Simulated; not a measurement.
**GaH5OSi: single points with varied inputs**

How do the results and run time of GaH5OSi respond when the settings are drawn wide?

Program: an electronic-structure code, Gaussian basis. Level of theory: the settings change from run to run. These are calculated values, not measurements.

### 1 The molecule

The geometry comes from an earlier relaxation with PBE0-D4 in a triple-zeta def2 set; it is a stationary point, not always the lowest conformer.

8 atoms, charge 0, spin multiplicity 1.

Atoms are counted from 1 here; the program's logs count them from 0.

Bond lengths: Si1–O2 1.629 Å, Si1–H4 1.492 Å, Si1–H5 1.488 Å, Si1–H6 1.488 Å, O2–Ga3 1.785 Å, Ga3–H7 1.555 Å, Ga3–H8 1.560 Å. Angles: O2–Si1–H4 111.4°, O2–Si1–H5 110.0°, O2–Si1–H6 110.0°, H4–Si1–H5 108.4°, H4–Si1–H6 108.4°, H5–Si1–H6 108.7°, Si1–O2–Ga3 139.3°, O2–Ga3–H7 113.8°, O2–Ga3–H8 116.0°, H7–Ga3–H8 130.2°.

### 2 rPW86-PBE/aug-cc-pVTZ

Options: a grid of angular degree 23, rVV10 dispersion.

in.yaml

```yaml
crystal:
  periodic: [false, false, false]
  atoms:
    - {symbol: Si, position_ang: [-0.737425, 1.063965, -0.430255]}
    - {symbol: O, position_ang: [0.574871, 0.286270, 0.142357]}
    - {symbol: Ga, position_ang: [1.078612, -1.364926, 0.596177]}
    - {symbol: H, position_ang: [-1.875892, 0.124105, -0.648002]}
    - {symbol: H, position_ang: [-0.414931, 1.717695, -1.727164]}
    - {symbol: H, position_ang: [-1.170827, 2.108796, 0.536098]}
    - {symbol: H, position_ang: [2.547488, -1.457217, 1.099353]}
    - {symbol: H, position_ang: [-0.001887, -2.478687, 0.431436]}
basis:
  gaussian: {orbitals: aug-cc-pVTZ, final_grid: {core_spheres: 8, valence_spheres: 7, degree: 23}}
hamiltonian: {xc: {name: rPW86-PBE}, dispersion: rvv10}
output: {forces: true}
```

Run with:

```
dft run in.yaml --threads 4 --pin off --events-out ev --progress --plain --max-ram 10444MiB
```

The log of the run:

```text
Functional definition: rPW86-PBE+rVV10
  name "rPW86-PBE+rVV10"
  cite "Murray, Lee & Langreth, J. Chem. Theory Comput. 5, 2754 (2009) doi:10.1021/ct900365q"
  cite "Perdew, Burke & Ernzerhof, Phys. Rev. Lett. 77, 3865 (1996) doi:10.1103/PhysRevLett.77.3865"
  cite "Vydrov & Van Voorhis, J. Chem. Phys. 133, 244103 (2010) doi:10.1063/1.3521275"
  cite "Sabatini, Gorni & de Gironcoli, Phys. Rev. B 87, 041108(R) (2013) doi:10.1103/PhysRevB.87.041108"
  parent "pbe"
  exchange = rpw86_x
  correlation = pbe_c + rvv10(6.3, 0.0093)
1310 factors; their error is unknown
mean field evaluation 1: about -62404.9069 eV, gradient 8.1e1 eV
mean field evaluation 2: about -62293.1929 eV, gradient 2.0e2 eV
mean field evaluation 4: about -62414.8931 eV, gradient 2.1e1 eV
mean field evaluation 8: about -62415.4533 eV, gradient 1.0e-1 eV
mean field evaluation 16: about -62415.4388 eV, gradient 2.1e-4 eV
mean field -62415.43881630 eV, -2293.7250697951 hartree, gradient 1.6e-5 eV, S^2 0.000000; 0 other end points of the search recorded, 0 dependent functions left out
the calculation of the forces begins
reference -62415.43899988 eV, -2293.7250765417 hartree; 29, 29 occupied and 241, 241 virtual orbitals, 1310 factors
Total energy: -62415.43899988 eV, -2293.7250765417 hartree
Atom 0 at    -0.737425     1.063965    -0.430255 Å, force    -0.716635     0.406278    -0.308968 eV/Å
Atom 1 at     0.574871     0.286270     0.142357 Å, force     0.654556     0.087261     0.202883 eV/Å
Atom 2 at     1.078612    -1.364926     0.596177 Å, force     0.174667    -0.540962     0.152133 eV/Å
Atom 3 at    -1.875892     0.124105    -0.648002 Å, force    -0.097715    -0.071393    -0.020437 eV/Å
Atom 4 at    -0.414931     1.717695    -1.727164 Å, force     0.027857     0.051283    -0.097719 eV/Å
Atom 5 at    -1.170827     2.108796     0.536098 Å, force    -0.029354     0.081144     0.074247 eV/Å
Atom 6 at     2.547488    -1.457217     1.099353 Å, force     0.046063     0.021879     0.011608 eV/Å
Atom 7 at    -0.001887    -2.478687     0.431436 Å, force    -0.059438    -0.035489    -0.013747 eV/Å
Dipole moment:     0.071384    -0.261278     0.069007 e Å
```

Run time: 4.1 s. Hardware: 4 threads of Arm Neoverse V2, shared host; peak memory 0.4 GiB.

Largest force 0.880 eV/Å, dipole 1.34 D.

### 3 wB97X/def2-TZVPP

Set apart from the defaults: multiplicity 3.

Changes to in.yaml since step 2:

```diff
@@ -12,4 +12,5 @@
 basis:
-  gaussian: {orbitals: aug-cc-pVTZ, final_grid: {core_spheres: 8, valence_spheres: 7, degree: 23}}
-hamiltonian: {xc: {name: rPW86-PBE}, dispersion: rvv10}
+  gaussian: {orbitals: def2-TZVPP}
+magnetization: {spin_polarized: true, initial_magnetization: 2}
+hamiltonian: {xc: {name: wB97X}}
 output: {forces: true}
```

Launched as before.

The log of the run:

```text
Functional definition: wB97X
  name "wB97X"
  cite "Chai & Head-Gordon, J. Chem. Phys. 128, 084106 (2008) doi:10.1063/1.2834918"
  cite "Becke, J. Chem. Phys. 107, 8554 (1997) doi:10.1063/1.475007"
  parameter omega = 0.3/bohr
  parameter cx = 0.157706
  parameter cx1 = 0.726479
  parameter cx2 = 1.04760
  parameter cx3 = -5.70635
  parameter cx4 = 13.2794
  parameter css1 = -4.33879
  parameter css2 = 18.2308
  parameter css3 = -31.7430
  parameter css4 = 17.2901
  parameter cos1 = 2.37031
  parameter cos2 = -11.3995
  parameter cos3 = 6.58405
  parameter cos4 = -3.78132
  # The coefficients of nought are those of the uniform gas.
  exchange = spin_sum(e_x_unif_sr(omega)*poly(b97_u_x, 1 - cx, cx1, cx2, cx3, cx4)) + cx*exact_x_sr(omega)
      + exact_x_lr(omega)
  correlation = spin_sum(e_c_pw_same_spin*poly(b97_u_same, 1, css1, css2, css3, css4))
      + integral(e_c_pw_opposite_spin*poly(b97_u_opposite, 1, cos1, cos2, cos3, cos4))
1140 factors; their error is unknown
264 factors; integrals over basis functions are off by at most 1.2e-5 eV
mean field evaluation 1: about -62370.7739 eV, gradient 4.6e1 eV
mean field evaluation 2: about -62333.2014 eV, gradient 1.0e2 eV
mean field evaluation 4: about -62379.7463 eV, gradient 6.6e0 eV
mean field evaluation 8: about -62379.9981 eV, gradient 1.9e-1 eV
mean field evaluation 16: about -62380.3612 eV, gradient 1.7e0 eV
mean field evaluation 32: about -62381.5622 eV, gradient 3.8e0 eV
mean field -62381.63220252 eV, -2292.4826996536 hartree, gradient 4.6e-5 eV, S^2 2.013179; 6 other end points of the search recorded, 0 dependent functions left out
the calculation of the forces begins
reference -62381.63217507 eV, -2292.4826986448 hartree; 30, 28 occupied and 161, 163 virtual orbitals, 1140 factors
Total energy: -62381.63217507 eV, -2292.4826986448 hartree
Atom 0 at    -0.737425     1.063965    -0.430255 Å, force    -0.481895     0.893631    -0.315520 eV/Å
Atom 1 at     0.574871     0.286270     0.142357 Å, force    -0.400272    -0.317282    -0.076496 eV/Å
Atom 2 at     1.078612    -1.364926     0.596177 Å, force     0.732723     0.481880     0.157574 eV/Å
Atom 3 at    -1.875892     0.124105    -0.648002 Å, force     0.214349    -0.034707     0.077297 eV/Å
Atom 4 at    -0.414931     1.717695    -1.727164 Å, force    -0.013680    -0.085200     0.110822 eV/Å
Atom 5 at    -1.170827     2.108796     0.536098 Å, force     0.045276    -0.115745    -0.065854 eV/Å
Atom 6 at     2.547488    -1.457217     1.099353 Å, force     0.134483    -0.418997     0.117603 eV/Å
Atom 7 at    -0.001887    -2.478687     0.431436 Å, force    -0.230984    -0.403581    -0.005427 eV/Å
Dipole moment:    -0.153683    -0.073873    -0.038279 e Å
```

Wall time 27 s (4 threads of Arm Neoverse V2, shared host); peak memory 1 GiB.

Largest force 1.063 eV/Å, dipole 0.84 D, ⟨S²⟩ 2.013.

### 4 revPBE/def2-TZVP

Options: the search for lower states set to off.

Changes to in.yaml since step 3:

```diff
@@ -12,5 +12,5 @@
 basis:
-  gaussian: {orbitals: def2-TZVPP}
-magnetization: {spin_polarized: true, initial_magnetization: 2}
-hamiltonian: {xc: {name: wB97X}}
+  gaussian: {orbitals: def2-TZVP}
+hamiltonian: {xc: {name: revPBE}}
+scf: {lower_state_search: off}
 output: {forces: true}
```

The command is unchanged.

The log of the run:

```text
Functional definition: revPBE
  name "revPBE"
  cite "Zhang & Yang, Phys. Rev. Lett. 80, 890 (1998) doi:10.1103/PhysRevLett.80.890"
  cite "Perdew, Burke & Ernzerhof, Phys. Rev. Lett. 77, 3865 (1996) doi:10.1103/PhysRevLett.77.3865"
  parameter kappa = 1.245
  parameter beta = 0.06672455060314922
  exchange = pbe_x(kappa = kappa, mu = beta*pi^2/3)
  correlation = pbe_c(beta = beta)
these checks for a lower state are left out or cut short: stability, starts, cluster_reference, orbital_swaps, neighbouring_geometries, increment
991 factors; their error is unknown
mean field evaluation 1: about -62371.7740 eV, gradient 7.4e1 eV
mean field evaluation 2: about -62285.7269 eV, gradient 1.9e2 eV
mean field evaluation 4: about -62379.8838 eV, gradient 2.1e1 eV
mean field evaluation 8: about -62380.3206 eV, gradient 8.5e-2 eV
mean field evaluation 16: about -62380.3003 eV, gradient 6.6e-5 eV
mean field -62380.30033408 eV, -2292.4337543914 hartree, gradient 2.2e-6 eV, S^2 0.000000; 0 other end points of the search recorded, 0 dependent functions left out
the calculation of the forces begins
reference -62380.30039055 eV, -2292.4337564666 hartree; 29, 29 occupied and 117, 117 virtual orbitals, 991 factors
Total energy: -62380.30039055 eV, -2292.4337564666 hartree
Atom 0 at    -0.737425     1.063965    -0.430255 Å, force    -0.474874     0.239966    -0.199556 eV/Å
Atom 1 at     0.574871     0.286270     0.142357 Å, force     0.473788     0.238109     0.116444 eV/Å
Atom 2 at     1.078612    -1.364926     0.596177 Å, force     0.139386    -0.480532     0.129961 eV/Å
Atom 3 at    -1.875892     0.124105    -0.648002 Å, force    -0.175414    -0.104089    -0.040733 eV/Å
Atom 4 at    -0.414931     1.717695    -1.727164 Å, force     0.043694     0.098294    -0.179695 eV/Å
Atom 5 at    -1.170827     2.108796     0.536098 Å, force    -0.059867     0.152088     0.130962 eV/Å
Atom 6 at     2.547488    -1.457217     1.099353 Å, force     0.186865     0.003009     0.061560 eV/Å
Atom 7 at    -0.001887    -2.478687     0.431436 Å, force    -0.133579    -0.146845    -0.018944 eV/Å
Dipole moment:     0.082531    -0.264348     0.073261 e Å
Checks for a lower state left out: stability, starts, cluster_reference, orbital_swaps, neighbouring_geometries, increment
```

Wall time 0.7 s (4 threads of Arm Neoverse V2, shared host).

Largest force 0.568 eV/Å, dipole 1.38 D.

### 5 B97M-V/pcseg-2

This run has charge +1, multiplicity 2, a grid of angular degree 11, high accuracy.

Changes to in.yaml since step 4:

```diff
@@ -12,5 +12,6 @@
 basis:
-  gaussian: {orbitals: def2-TZVP}
-hamiltonian: {xc: {name: revPBE}}
-scf: {lower_state_search: off}
-output: {forces: true}
+  gaussian: {orbitals: pcseg-2, final_grid: {core_spheres: 5, valence_spheres: 4, degree: 11}}
+total_charge: 1
+magnetization: {spin_polarized: true, initial_magnetization: 1}
+hamiltonian: {xc: {name: B97M-V}}
+accuracy: high
```

Same command.

The log of the run:

```text
Functional definition: B97M-V
  name "B97M-V"
  cite "Mardirossian & Head-Gordon, J. Chem. Phys. 142, 074111 (2015) doi:10.1063/1.4907719"
  cite "Becke, J. Chem. Phys. 107, 8554 (1997) doi:10.1063/1.475007"
  cite "Vydrov & Van Voorhis, J. Chem. Phys. 133, 244103 (2010) doi:10.1063/1.3521275"
  # Of w^i u^j: cxij and so on, Table III.
  parameter cx00 = 1.000
  parameter cx01 = 1.308
  parameter cx02 = 1.901
  parameter cx10 = 0.416
  parameter cx11 = 3.070
  parameter css00 = 1.000
  parameter css02 = -1.855
  parameter css10 = -5.668
  parameter css32 = -20.497
  parameter css42 = -20.364
  parameter cos00 = 1.000
  parameter cos01 = 1.573
  parameter cos03 = -6.298
  parameter cos10 = 2.535
  parameter cos32 = -6.427
  parameter b = 6.0
  parameter c = 0.01
  gx(w, u) = cx00 + cx01*u + cx02*u^2 + (cx10 + cx11*u)*w
  gss(w, u) = css00 + css02*u^2 + css10*w + (css32*w^3 + css42*w^4)*u^2
  gos(w, u) = cos00 + cos01*u + cos03*u^3 + cos10*w + cos32*w^3*u^2
  exchange = spin_sum(e_x_unif_s*gx(b97_w, b97_u_x))
  correlation = spin_sum(e_c_pw_mod_same_spin*gss(b97_w, b97_u_same))
      + integral(e_c_pw_mod_opposite_spin*gos(b97_w_opposite, b97_u_opposite)) + vv10(b, c)
3088 factors; integrals over basis functions are off by at most 1.2e-8 eV
mean field evaluation 1: about -62345.2940 eV, gradient 7.0e1 eV
mean field evaluation 2: about -62139.3895 eV, gradient 1.5e2 eV
mean field evaluation 4: about -62361.0222 eV, gradient 1.7e1 eV
mean field evaluation 8: about -62364.1515 eV, gradient 4.8e0 eV
mean field evaluation 16: about -62364.3687 eV, gradient 2.9e-2 eV
mean field evaluation 32: about -62364.3687 eV, gradient 1.0e-4 eV
mean field evaluation 64: about -62363.4318 eV, gradient 1.2e1 eV
mean field -62364.36873340 eV, -2291.8482788651 hartree, gradient 7.8e-8 eV, S^2 0.755418; 4 other end points of the search recorded, 0 dependent functions left out
reference -62364.36874043 eV, -2291.8482791235 hartree; 29, 28 occupied and 148, 149 virtual orbitals, 3088 factors
Total energy: -62364.36874043 eV, -2291.8482791235 hartree
```

It took 51 s on 4 threads of Arm Neoverse V2, shared host; peak memory 0.75 GiB.

⟨S²⟩ 0.755.

### 6 B97/aug-cc-pVTZ

Set apart from the defaults: charge -1, multiplicity 2.

Changes to in.yaml since step 5:

```diff
@@ -12,6 +12,6 @@
 basis:
-  gaussian: {orbitals: pcseg-2, final_grid: {core_spheres: 5, valence_spheres: 4, degree: 11}}
-total_charge: 1
+  gaussian: {orbitals: aug-cc-pVTZ}
+total_charge: -1
 magnetization: {spin_polarized: true, initial_magnetization: 1}
-hamiltonian: {xc: {name: B97M-V}}
-accuracy: high
+hamiltonian: {xc: {name: B97}}
+output: {forces: true}
```

The command is unchanged.

The log of the run:

```text
Functional definition: B97
  name "B97"
  cite "Becke, J. Chem. Phys. 107, 8554 (1997) doi:10.1063/1.475007"
  parameter cx = 0.1943
  parameter cx0 = 0.8094
  parameter cx1 = 0.5073
  parameter cx2 = 0.7481
  parameter css0 = 0.1737
  parameter css1 = 2.3487
  parameter css2 = -2.4868
  parameter cos0 = 0.9454
  parameter cos1 = 0.7471
  parameter cos2 = -4.5961
  exchange = spin_sum(e_x_unif_s*poly(b97_u_x, cx0, cx1, cx2)) + cx*exact_x
  correlation = spin_sum(e_c_pw_same_spin*poly(b97_u_same, css0, css1, css2))
      + integral(e_c_pw_opposite_spin*poly(b97_u_opposite, cos0, cos1, cos2))
1364 factors; their error is unknown
mean field evaluation 1: about -62381.4567 eV, gradient 2.2e1 eV
mean field evaluation 2: about -62380.8411 eV, gradient 2.8e1 eV
mean field evaluation 4: about -62383.0468 eV, gradient 1.5e0 eV
mean field evaluation 8: about -62383.0524 eV, gradient 1.1e-1 eV
mean field evaluation 16: about -62383.2679 eV, gradient 1.3e-3 eV
mean field evaluation 32: about -62382.2146 eV, gradient 5.6e0 eV
mean field evaluation 64: about -62382.7975 eV, gradient 7.0e-1 eV
mean field -62383.26785140 eV, -2292.5428086413 hartree, gradient 1.2e-6 eV, S^2 0.751333; 10 other end points of the search recorded, 0 dependent functions left out
the calculation of the forces begins
reference -62383.26793007 eV, -2292.5428115324 hartree; 30, 29 occupied and 240, 241 virtual orbitals, 1364 factors
Total energy: -62383.26793007 eV, -2292.5428115324 hartree
Atom 0 at    -0.737425     1.063965    -0.430255 Å, force     0.781191    -0.676381     0.377866 eV/Å
Atom 1 at     0.574871     0.286270     0.142357 Å, force    -0.739220     1.639791    -0.530330 eV/Å
Atom 2 at     1.078612    -1.364926     0.596177 Å, force     0.425824    -1.348874     0.375020 eV/Å
Atom 3 at    -1.875892     0.124105    -0.648002 Å, force    -0.207267     0.073301    -0.081976 eV/Å
Atom 4 at    -0.414931     1.717695    -1.727164 Å, force    -0.107433     0.171410    -0.167098 eV/Å
Atom 5 at    -1.170827     2.108796     0.536098 Å, force    -0.166683     0.202243     0.010977 eV/Å
Atom 6 at     2.547488    -1.457217     1.099353 Å, force     0.135567     0.015741     0.042451 eV/Å
Atom 7 at    -0.001887    -2.478687     0.431436 Å, force    -0.121979    -0.077231    -0.026911 eV/Å
Dipole moment:    -0.480631     0.703551    -0.280901 e Å
```

Wall time 89 s (4 threads of Arm Neoverse V2, shared host); peak memory 1.5 GiB.

Largest force 1.875 eV/Å, ⟨S²⟩ 0.751.

### 7 wB97M-V/def2-mTZVPP

Set apart from the defaults: multiplicity 3, atoms shaken by 0.08 Å, high accuracy.

in.yaml

```yaml
crystal:
  periodic: [false, false, false]
  atoms:
    - {symbol: Si, position_ang: [-0.687352, 1.017033, -0.359450]}
    - {symbol: O, position_ang: [0.597346, 0.214734, 0.199313]}
    - {symbol: Ga, position_ang: [1.024942, -1.390222, 0.393029]}
    - {symbol: H, position_ang: [-1.956062, 0.205411, -0.707291]}
    - {symbol: H, position_ang: [-0.485905, 1.730679, -1.701561]}
    - {symbol: H, position_ang: [-1.252805, 2.089179, 0.568765]}
    - {symbol: H, position_ang: [2.484739, -1.432185, 0.993823]}
    - {symbol: H, position_ang: [0.041966, -2.417260, 0.404431]}
basis:
  gaussian: {orbitals: def2-mTZVPP}
magnetization: {spin_polarized: true, initial_magnetization: 2}
hamiltonian: {xc: {name: wB97M-V}}
accuracy: high
output: {forces: true}
```

Same command.

The log of the run:

```text
Functional definition: wB97M-V
  name "wB97M-V"
  cite "Mardirossian & Head-Gordon, J. Chem. Phys. 144, 214110 (2016) doi:10.1063/1.4952647"
  cite "Becke, J. Chem. Phys. 107, 8554 (1997) doi:10.1063/1.475007"
  cite "Vydrov & Van Voorhis, J. Chem. Phys. 133, 244103 (2010) doi:10.1063/1.3521275"
  # Of w^i u^j: cxij and so on, Table III.
  parameter omega = 0.3/bohr
  parameter cx = 0.15
  parameter cx01 = 1.007
  parameter cx10 = 0.259
  parameter css00 = 0.443
  parameter css04 = -1.437
  parameter css10 = -4.535
  parameter css20 = -3.390
  parameter css43 = 4.278
  parameter cos00 = 1.000
  parameter cos10 = 1.358
  parameter cos20 = 2.924
  parameter cos21 = -8.812
  parameter cos60 = -1.390
  parameter cos61 = 9.142
  parameter b = 6.0
  parameter c = 0.01
  gx(w, u) = 1 - cx + cx01*u + cx10*w
  gss(w, u) = css00 + css04*u^4 + css10*w + css20*w^2 + css43*w^4*u^3
  gos(w, u) = cos00 + cos10*w + (cos20 + cos21*u)*w^2 + (cos60 + cos61*u)*w^6
  exchange = spin_sum(e_x_unif_sr(omega)*gx(b97_w, b97_u_x)) + cx*exact_x_sr(omega) + exact_x_lr(omega)
  correlation = spin_sum(e_c_pw_mod_same_spin*gss(b97_w, b97_u_same))
      + integral(e_c_pw_mod_opposite_spin*gos(b97_w_opposite, b97_u_opposite)) + vv10(b, c)
2218 factors; integrals over basis functions are off by at most 4.4e-9 eV
423 factors; integrals over basis functions are off by at most 1.9e-9 eV
mean field evaluation 1: about -62366.5165 eV, gradient 4.5e1 eV
mean field evaluation 2: about -62347.1093 eV, gradient 8.4e1 eV
mean field evaluation 4: about -62375.2811 eV, gradient 4.7e0 eV
mean field evaluation 8: about -62375.6704 eV, gradient 1.0e0 eV
mean field evaluation 16: about -62375.7808 eV, gradient 6.3e-2 eV
mean field evaluation 32: about -62375.7811 eV, gradient 6.9e-5 eV
mean field -62375.78109865 eV, -2292.2676755525 hartree, gradient 6.7e-8 eV, S^2 2.009435; 4 other end points of the search recorded, 0 dependent functions left out
the calculation of the forces begins
reference -62375.78110382 eV, -2292.2676757425 hartree; 30, 28 occupied and 82, 84 virtual orbitals, 2218 factors
Total energy: -62375.78110382 eV, -2292.2676757425 hartree
Atom 0 at    -0.687352     1.017033    -0.359450 Å, force    -2.502939     1.966223    -1.446608 eV/Å
Atom 1 at     0.597346     0.214734     0.199313 Å, force    -1.084214     3.322670     0.159129 eV/Å
Atom 2 at     1.024942    -1.390222     0.393029 Å, force     2.531287    -1.452624    -1.733630 eV/Å
Atom 3 at    -1.956062     0.205411    -0.707291 Å, force     1.080107    -0.053981     0.501273 eV/Å
Atom 4 at    -0.485905     1.730679    -1.701561 Å, force     0.382751    -0.450976     0.846903 eV/Å
Atom 5 at    -1.252805     2.089179     0.568765 Å, force     0.675900    -0.648262    -0.205003 eV/Å
Atom 6 at     2.484739    -1.432185     0.993823 Å, force     0.605763    -0.391128     0.945898 eV/Å
Atom 7 at     0.041966    -2.417260     0.404431 Å, force    -1.688656    -2.291922     0.932038 eV/Å
Dipole moment:     0.070505    -0.176093     0.278632 e Å
```

Run time: 62 s. Hardware: 4 threads of Arm Neoverse V2, shared host; peak memory 1.3 GiB.

Largest force 3.499 eV/Å, dipole 1.62 D, ⟨S²⟩ 2.009.

### 8 revPBE0/cc-pVTZ

Set apart from the defaults: atoms shaken by 0.15 Å, a grid of angular degree 47.

in.yaml

```yaml
crystal:
  periodic: [false, false, false]
  atoms:
    - {symbol: Si, position_ang: [-0.544942, 0.828340, -0.308603]}
    - {symbol: O, position_ang: [0.783209, 0.116352, -0.191727]}
    - {symbol: Ga, position_ang: [0.933743, -1.296940, 0.472740]}
    - {symbol: H, position_ang: [-1.763345, -0.001472, -0.534701]}
    - {symbol: H, position_ang: [-0.209038, 1.863542, -1.487752]}
    - {symbol: H, position_ang: [-1.063134, 2.091356, 0.487166]}
    - {symbol: H, position_ang: [2.696330, -1.441438, 1.091402]}
    - {symbol: H, position_ang: [0.126074, -2.618069, 0.548184]}
basis:
  gaussian: {orbitals: cc-pVTZ, final_grid: {core_spheres: 20, valence_spheres: 16, degree: 47}}
hamiltonian: {xc: {name: revPBE0}}
output: {forces: true}
```

Launched as before.

The log of the run:

```text
Functional definition: revPBE0
  name "revPBE0"
  cite "Zhang & Yang, Phys. Rev. Lett. 80, 890 (1998) doi:10.1103/PhysRevLett.80.890"
  cite "Adamo & Barone, J. Chem. Phys. 110, 6158 (1999) doi:10.1063/1.478522"
  cite "Perdew, Burke & Ernzerhof, Phys. Rev. Lett. 77, 3865 (1996) doi:10.1103/PhysRevLett.77.3865"
  parameter a = 0.25
  parameter kappa = 1.245
  parameter beta = 0.06672455060314922
  exchange = (1 - a)*pbe_x(kappa = kappa, mu = beta*pi^2/3) + a*exact_x
  correlation = pbe_c(beta = beta)
1151 factors; their error is unknown
mean field evaluation 1: about -62372.6446 eV, gradient 6.0e1 eV
mean field evaluation 2: about -62357.8745 eV, gradient 1.1e2 eV
mean field evaluation 4: about -62378.0361 eV, gradient 5.1e0 eV
mean field evaluation 8: about -62378.3005 eV, gradient 4.0e-2 eV
mean field -62378.30050256 eV, -2292.3602619384 hartree, gradient 5.7e-5 eV, S^2 0.000000; 0 other end points of the search recorded, 0 dependent functions left out
the calculation of the forces begins
reference -62378.30054716 eV, -2292.3602635773 hartree; 29, 29 occupied and 148, 148 virtual orbitals, 1151 factors
Total energy: -62378.30054716 eV, -2292.3602635773 hartree
Atom 0 at    -0.544942     0.828340    -0.308603 Å, force    -5.612644     7.481077    -3.141910 eV/Å
Atom 1 at     0.783209     0.116352    -0.191727 Å, force     3.056300     4.849217    -2.141858 eV/Å
Atom 2 at     0.933743    -1.296940     0.472740 Å, force     4.937062    -9.498130     4.878764 eV/Å
Atom 3 at    -1.763345    -0.001472    -0.534701 Å, force     0.239989    -0.344522     0.083655 eV/Å
Atom 4 at    -0.209038     1.863542    -1.487752 Å, force    -0.674010    -1.274263     0.395701 eV/Å
Atom 5 at    -1.063134     2.091356     0.487166 Å, force     0.631557    -1.511173     0.592107 eV/Å
Atom 6 at     2.696330    -1.441438     1.091402 Å, force    -2.104832     0.105365    -0.599545 eV/Å
Atom 7 at     0.126074    -2.618069     0.548184 Å, force    -0.473423     0.192428    -0.066914 eV/Å
Dipole moment:    -0.274521    -0.256737     0.094413 e Å
```

It took 2.6 s on 4 threads of Arm Neoverse V2, shared host; peak memory 0.42 GiB.

Largest force 11.764 eV/Å, dipole 1.86 D.

(Part 1 of 2 ends here.)
